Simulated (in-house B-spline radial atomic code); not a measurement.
# Pu³³⁺: binding energies from hole states

Aim: binding energies of the shells of Pu³³⁺, from runs with electrons taken out, set against the orbital energies of the parent.

Method: Dirac-Hartree-Fock, average of configuration, Fermi nucleus, basis-set limit. Code: in-house B-spline radial atomic code version 1.

**1. The system**

```
element       : plutonium (Z = 94)
charge        : +33
electrons     : 61
configuration : [Kr] 4d10 4f14 5s1
Hamiltonian   : Dirac-Coulomb
nucleus       : Fermi, rms radius 5.895 fm
```

The outer shells:

[Kr] 4d10 4f14 5s1
```
[Kr] core
4d [↑↓][↑↓][↑↓][↑↓][↑↓]
4f [↑↓][↑↓][↑↓][↑↓][↑↓][↑↓][↑↓]
5s [↑ ]
```

The boxes draw the filling by Hund's rule, which heavy ions in jj coupling don't follow; these runs average over all states of the configuration.

Settings of the run:

```ini
Z = 94
electrons = 61.0
configuration = [Kr] 4d10 4f14 5s1
hamiltonian = dirac
method = hf
spin_polarised = False
nucleus = fermi
rms_radius = 5.8948
mass_number = 244
atomic_mass = 244.064204401
speed_of_light = 137.035999084
```

This reference run was done before. Its total energy is -29147.118048 hartree, and its levels are (the highest eight at most):

```csv
orbital,occupation,energy (eV),<r> (bohr)
4s1/2,2,-2543.67,0.3066
4p1/2,2,-2369.21,0.3043
4p3/2,4,-2095.89,0.3377
4d3/2,4,-1819.28,0.3317
4d5/2,6,-1768.24,0.3417
4f5/2,6,-1406.15,0.3235
4f7/2,8,-1392.48,0.3282
5s1/2,1,-1208.66,0.5866
```

**2. The 4d3/2 hole**

In configurations, a minus sign after the shell means j = l − 1/2 and a plus sign j = l + 1/2; the count of electrons follows.

The settings differ from step 1 so:

```diff
@@ -1,4 +1,4 @@
 Z = 94
-electrons = 61.0
-configuration = [Kr] 4d10 4f14 5s1
+electrons = 60.0
+configuration = 1s2 2s2 2p6 3s2 3p6 3d10 4s2 4p6 4d-3 4d+6 4f14 5s1
 hamiltonian = dirac
```

The program writes no log. Results of the run, from its result record (rounded, main fields):

```text
status: converged
scf [iteration, energy, orbital gradient]:
  - [1, -28880.6114244, 7.77]
  - [2, -29051.9875711, 2.78]
  - [3, -29077.3108861, 0.924]
  - [4, -29080.1013399, 0.295]
  - [5, -29080.3647555, 0.107]
  - [6, -29080.4112091, 0.00411]
  - [7, -29080.4112498, 0.000116]
  - [8, -29080.4112498, 2.63e-06]
  - [9, -29080.4112498, 1.75e-07]
energy [hartree]: {"total": -29080.4112498, "kinetic": 36052.9996962, "nuclear": -72982.7372402, "coulomb": 8290.24075626, "exact_exchange": -440.914462077}
breit [hartree]: {"gaunt": 44.88655, "retardation": -4.696199, "frequency_dependence": -1.108117}
qed [hartree]: {"self_energy": 37.15903, "uehling": -9.575531, "wichmann_kroll": 0.5225747}
total_with_corrections [hartree]: -29013.1857706
orbitals [hartree, bohr; first row names the columns]:
  - ["name", "occ", "eps", "<r>"]
  - ["1s1/2", 2.0, -4549.8724, 0.013226]
  - ["2s1/2", 2.0, -896.44284, 0.054649]
  - ["2p1/2", 2.0, -865.68278, 0.044168]
  - ["2p3/2", 4.0, -708.78845, 0.054623]
  - ["3s1/2", 2.0, -259.80307, 0.14206]
  - ["3p1/2", 2.0, -245.84363, 0.13338]
  - ["3p3/2", 4.0, -208.96794, 0.15197]
  - ["3d3/2", 4.0, -187.14352, 0.13116]
  - ["3d5/2", 6.0, -179.85976, 0.13647]
  - ["4s1/2", 2.0, -95.829357, 0.30572]
  - ["4p1/2", 2.0, -89.258348, 0.30329]
  - ["4p3/2", 4.0, -79.324625, 0.33627]
  - ["4d3/2", 3.0, -69.183781, 0.32964]
  - ["4d5/2", 6.0, -67.310503, 0.33955]
  - ["4f5/2", 6.0, -53.930673, 0.32039]
  - ["4f7/2", 8.0, -53.554073, 0.32499]
  - ["5s1/2", 1.0, -46.13252, 0.58089]
sum_r [bohr^k]: {"-1": 776.5897, "1": 13.63722, "2": 4.59178}
energy_minus_base [hartree]: 66.706798
energy_minus_base_with_corrections [hartree]: 66.6326203
```

It took 0.67 s on 1 thread, shared host.

energy_minus_base is the energy less that of the reference run.

Radial density 4πr²n(r) and radial functions P(r) = rR(r):

```
r (bohr)      4πr²n    4d5/2    5s1/2
 0.00123      33.33   0.0001   0.2028
 0.00182      52.95   0.0002   0.2510
 0.00268      79.26   0.0006   0.2979
 0.00396      110.2   0.0019   0.3325
 0.00586      137.2   0.0055   0.3318
 0.00865      147.3   0.0159   0.2632
  0.0128      136.6   0.0439   0.0925
  0.0189      128.8   0.1140  -0.1772
  0.0279      155.3   0.2709  -0.4447
  0.0412      181.7   0.5659  -0.4658
  0.0608      153.4   0.9676  -0.0142
  0.0898      157.2   1.1856   0.6256
   0.133      167.7   0.6430   0.4661
   0.196      110.1  -0.7724  -0.6683
   0.289      121.4  -1.8932  -0.7925
   0.427      62.06  -1.5233   0.9069
   0.631      9.087  -0.4966   1.5755
   0.932     0.4119  -0.0507   0.5573
    1.38   0.001688  -0.0009   0.0399
    2.03  1.315e-07   0.0000   0.0004
```

On the record's full grid the radial density has clear maxima near r = 0.0086, 0.041, 0.11, 0.29 bohr.

X-ray form factor of the spherical density:

| sinθ/λ (1/Å) | f (electrons) |
| --- | --- |
| 0 | 60.000 |
| 0.1 | 59.663 |
| 0.2 | 58.670 |
| 0.3 | 57.073 |
| 0.4 | 54.951 |
| 0.6 | 49.546 |
| 0.8 | 43.344 |
| 1 | 37.157 |
| 1.4 | 26.848 |
| 1.8 | 20.226 |
| 2.5 | 14.692 |
| 4 | 9.016 |
| 6 | 5.295 |

**3. The 4d5/2 hole**

The settings differ from step 2 so:

```diff
@@ -2,3 +2,3 @@
 electrons = 60.0
-configuration = 1s2 2s2 2p6 3s2 3p6 3d10 4s2 4p6 4d-3 4d+6 4f14 5s1
+configuration = 1s2 2s2 2p6 3s2 3p6 3d10 4s2 4p6 4d-4 4d+5 4f14 5s1
 hamiltonian = dirac
```

Result record:

```text
status: converged
scf [iteration, energy, orbital gradient]:
  - [1, -28882.6612395, 7.77]
  - [2, -29053.8345444, 2.78]
  - [3, -29079.1752705, 0.923]
  - [4, -29081.9642818, 0.295]
  - [5, -29082.2271033, 0.107]
  - [6, -29082.2735606, 0.00412]
  - [7, -29082.2736015, 0.000123]
  - [8, -29082.2736016, 3.38e-06]
  - [9, -29082.2736016, 2.14e-07]
energy [hartree]: {"total": -29082.2736016, "kinetic": 36058.7185118, "nuclear": -72993.0328133, "coulomb": 8293.0992626, "exact_exchange": -441.058562733}
breit [hartree]: {"gaunt": 44.91531, "retardation": -4.696427, "frequency_dependence": -1.10666}
qed [hartree]: {"self_energy": 37.15435, "uehling": -9.575407, "wichmann_kroll": 0.5225683}
total_with_corrections [hartree]: -29015.0227042
orbitals [hartree, bohr; first row names the columns]:
  - ["name", "occ", "eps", "<r>"]
  - ["1s1/2", 2.0, -4549.761, 0.013226]
  - ["2s1/2", 2.0, -896.35508, 0.05465]
  - ["2p1/2", 2.0, -865.64471, 0.044172]
  - ["2p3/2", 4.0, -708.66434, 0.054624]
  - ["3s1/2", 2.0, -259.74765, 0.14207]
  - ["3p1/2", 2.0, -245.80659, 0.13339]
  - ["3p3/2", 4.0, -208.90369, 0.15196]
  - ["3d3/2", 4.0, -187.16681, 0.131]
  - ["3d5/2", 6.0, -179.75331, 0.13663]
  - ["4s1/2", 2.0, -95.800675, 0.30575]
  - ["4p1/2", 2.0, -89.45081, 0.30333]
  - ["4p3/2", 4.0, -79.195737, 0.3364]
  - ["4d3/2", 4.0, -69.185712, 0.32984]
  - ["4d5/2", 5.0, -67.268139, 0.33951]
  - ["4f5/2", 6.0, -54.032224, 0.32055]
  - ["4f7/2", 8.0, -53.432079, 0.32508]
  - ["5s1/2", 1.0, -46.124085, 0.58099]
sum_r [bohr^k]: {"-1": 776.6992, "1": 13.63082, "2": 4.587081}
energy_minus_base [hartree]: 64.8444463
energy_minus_base_with_corrections [hartree]: 64.7956868
```

It took 0.65 s on 1 thread, shared host.

**4. The 4f5/2 hole**

The settings differ from step 3 so:

```diff
@@ -2,3 +2,3 @@
 electrons = 60.0
-configuration = 1s2 2s2 2p6 3s2 3p6 3d10 4s2 4p6 4d-4 4d+5 4f14 5s1
+configuration = 1s2 2s2 2p6 3s2 3p6 3d10 4s2 4p6 4d10 4f-5 4f+8 5s1
 hamiltonian = dirac
```

Result record:

```text
status: converged
scf [iteration, energy, orbital gradient]:
  - [1, -28900.4920592, 7.75]
  - [2, -29068.7834519, 2.71]
  - [3, -29092.6402514, 0.905]
  - [4, -29095.3076573, 0.292]
  - [5, -29095.5660931, 0.104]
  - [6, -29095.6099732, 0.00359]
  - [7, -29095.6100036, 0.000105]
  - [8, -29095.6100036, 2.73e-06]
  - [9, -29095.6100036, 1.59e-07]
energy [hartree]: {"total": -29095.6100036, "kinetic": 36072.1523097, "nuclear": -73017.8927042, "coulomb": 8292.0167049, "exact_exchange": -441.886314061}
breit [hartree]: {"gaunt": 44.95353, "retardation": -4.705464, "frequency_dependence": -1.107736}
qed [hartree]: {"self_energy": 37.15809, "uehling": -9.575047, "wichmann_kroll": 0.522549}
total_with_corrections [hartree]: -29028.3269125
orbitals [hartree, bohr; first row names the columns]:
  - ["name", "occ", "eps", "<r>"]
  - ["1s1/2", 2.0, -4549.4911, 0.013226]
  - ["2s1/2", 2.0, -896.18334, 0.054656]
  - ["2p1/2", 2.0, -865.42051, 0.044176]
  - ["2p3/2", 4.0, -708.51403, 0.054633]
  - ["3s1/2", 2.0, -259.82704, 0.1421]
  - ["3p1/2", 2.0, -245.8325, 0.13341]
  - ["3p3/2", 4.0, -209.00511, 0.15201]
  - ["3d3/2", 4.0, -187.13601, 0.131]
  - ["3d5/2", 6.0, -179.86979, 0.13653]
  - ["4s1/2", 2.0, -95.9184, 0.30565]
  - ["4p1/2", 2.0, -89.458104, 0.30323]
  - ["4p3/2", 4.0, -79.379492, 0.33616]
  - ["4d3/2", 4.0, -69.110157, 0.32981]
  - ["4d5/2", 6.0, -67.337625, 0.33943]
  - ["4f5/2", 5.0, -54.075036, 0.32018]
  - ["4f7/2", 8.0, -53.609663, 0.32464]
  - ["5s1/2", 1.0, -46.141478, 0.58078]
sum_r [bohr^k]: {"-1": 776.9637, "1": 13.64187, "2": 4.59431}
energy_minus_base [hartree]: 51.5080442
energy_minus_base_with_corrections [hartree]: 51.4914784
```

It took 0.65 s on 1 thread, shared host.

**5. The 4f7/2 hole**

The settings differ from step 4 so:

```diff
@@ -2,3 +2,3 @@
 electrons = 60.0
-configuration = 1s2 2s2 2p6 3s2 3p6 3d10 4s2 4p6 4d10 4f-5 4f+8 5s1
+configuration = 1s2 2s2 2p6 3s2 3p6 3d10 4s2 4p6 4d10 4f-6 4f+7 5s1
 hamiltonian = dirac
```

Result record:

```text
status: converged
scf [iteration, energy, orbital gradient]:
  - [1, -28900.9354846, 7.74]
  - [2, -29069.249478, 2.71]
  - [3, -29093.1329644, 0.905]
  - [4, -29095.8021422, 0.292]
  - [5, -29096.0606602, 0.104]
  - [6, -29096.1045703, 0.00358]
  - [7, -29096.1046009, 0.000108]
  - [8, -29096.1046009, 3.06e-06]
  - [9, -29096.1046009, 1.74e-07]
energy [hartree]: {"total": -29096.1046009, "kinetic": 36073.5640992, "nuclear": -73021.0667251, "coulomb": 8293.32186255, "exact_exchange": -441.92383757}
breit [hartree]: {"gaunt": 44.96714, "retardation": -4.705443, "frequency_dependence": -1.107492}
qed [hartree]: {"self_energy": 37.15619, "uehling": -9.575003, "wichmann_kroll": 0.5225465}
total_with_corrections [hartree]: -29028.8094936
orbitals [hartree, bohr; first row names the columns]:
  - ["name", "occ", "eps", "<r>"]
  - ["1s1/2", 2.0, -4549.4564, 0.013226]
  - ["2s1/2", 2.0, -896.14675, 0.054656]
  - ["2p1/2", 2.0, -865.38568, 0.044176]
  - ["2p3/2", 4.0, -708.476, 0.054633]
  - ["3s1/2", 2.0, -259.79644, 0.1421]
  - ["3p1/2", 2.0, -245.84682, 0.13344]
  - ["3p3/2", 4.0, -208.94705, 0.152]
  - ["3d3/2", 4.0, -187.19154, 0.13107]
  - ["3d5/2", 6.0, -179.7769, 0.13649]
  - ["4s1/2", 2.0, -95.90571, 0.30567]
  - ["4p1/2", 2.0, -89.521846, 0.30323]
  - ["4p3/2", 4.0, -79.335844, 0.33622]
  - ["4d3/2", 4.0, -69.236533, 0.32967]
  - ["4d5/2", 6.0, -67.238756, 0.3396]
  - ["4f5/2", 6.0, -54.111524, 0.32014]
  - ["4f7/2", 7.0, -53.562608, 0.32479]
  - ["5s1/2", 1.0, -46.138085, 0.58082]
sum_r [bohr^k]: {"-1": 776.9974, "1": 13.63913, "2": 4.59247}
energy_minus_base [hartree]: 51.013447
energy_minus_base_with_corrections [hartree]: 51.0088973
```

It took 0.65 s on 1 thread, shared host.

**6. The 5s hole**

The settings differ from step 5 so:

```diff
@@ -2,3 +2,3 @@
 electrons = 60.0
-configuration = 1s2 2s2 2p6 3s2 3p6 3d10 4s2 4p6 4d10 4f-6 4f+7 5s1
+configuration = 1s2 2s2 2p6 3s2 3p6 3d10 4s2 4p6 4d10 4f14
 hamiltonian = dirac
```

Result record:

```text
status: converged
scf [iteration, energy, orbital gradient]:
  - [1, -28904.9805936, 6.98]
  - [2, -29073.822565, 2.57]
  - [3, -29099.6103658, 0.802]
  - [4, -29102.4124362, 0.253]
  - [5, -29102.6702139, 0.0941]
  - [6, -29102.7173862, 0.00346]
  - [7, -29102.7174193, 0.000136]
  - [8, -29102.7174194, 4.16e-06]
  - [9, -29102.7174194, 2.2e-07]
energy [hartree]: {"total": -29102.7174194, "kinetic": 36065.9285328, "nuclear": -73065.0310034, "coulomb": 8342.45907549, "exact_exchange": -446.074024272}
breit [hartree]: {"gaunt": 44.92741, "retardation": -4.701159, "frequency_dependence": -1.107978}
qed [hartree]: {"self_energy": 37.10283, "uehling": -9.561214, "wichmann_kroll": 0.5218375}
total_with_corrections [hartree]: -29035.498579
orbitals [hartree, bohr; first row names the columns]:
  - ["name", "occ", "eps", "<r>"]
  - ["1s1/2", 2.0, -4548.7869, 0.013226]
  - ["2s1/2", 2.0, -895.30368, 0.054653]
  - ["2p1/2", 2.0, -864.59166, 0.044172]
  - ["2p3/2", 4.0, -707.64951, 0.054628]
  - ["3s1/2", 2.0, -258.83084, 0.14213]
  - ["3p1/2", 2.0, -244.8918, 0.13344]
  - ["3p3/2", 4.0, -208.02709, 0.15204]
  - ["3d3/2", 4.0, -186.23608, 0.13107]
  - ["3d5/2", 6.0, -178.88268, 0.13655]
  - ["4s1/2", 2.0, -95.160963, 0.30648]
  - ["4p1/2", 2.0, -88.788021, 0.30404]
  - ["4p3/2", 4.0, -78.717689, 0.33716]
  - ["4d3/2", 4.0, -68.565942, 0.33103]
  - ["4d5/2", 6.0, -66.681985, 0.34092]
  - ["4f5/2", 6.0, -53.392601, 0.32244]
  - ["4f7/2", 8.0, -52.886962, 0.32708]
sum_r [bohr^k]: {"-1": 777.4648, "1": 13.43606, "2": 4.379127}
energy_minus_base [hartree]: 44.4006285
energy_minus_base_with_corrections [hartree]: 44.3198119
```

Wall time 0.58 s (1 thread, shared host).

**7. Results**

| hole | ΔSCF (eV) | with Breit, QED, recoil (eV) | −ε of the parent (eV) | −ε less ΔSCF (eV) |
| --- | --- | --- | --- | --- |
| 4d3/2 | 1815.18 | 1813.17 | 1819.28 | 4.10 |
| 4d5/2 | 1764.51 | 1763.18 | 1768.24 | 3.73 |
| 4f5/2 | 1401.61 | 1401.15 | 1406.15 | 4.54 |
| 4f7/2 | 1388.15 | 1388.02 | 1392.48 | 4.33 |
| 5s | 1208.20 | 1206.00 | 1208.66 | 0.45 |

What this shows: Relaxation of the remaining electrons brings each binding energy under −ε, by 4.1 eV for 4d3/2 and 0.45 eV for 5s. The spin-orbit splitting of the 4f hole is 13.13 eV with those corrections. Values are for the free ion, measured from the vacuum level.
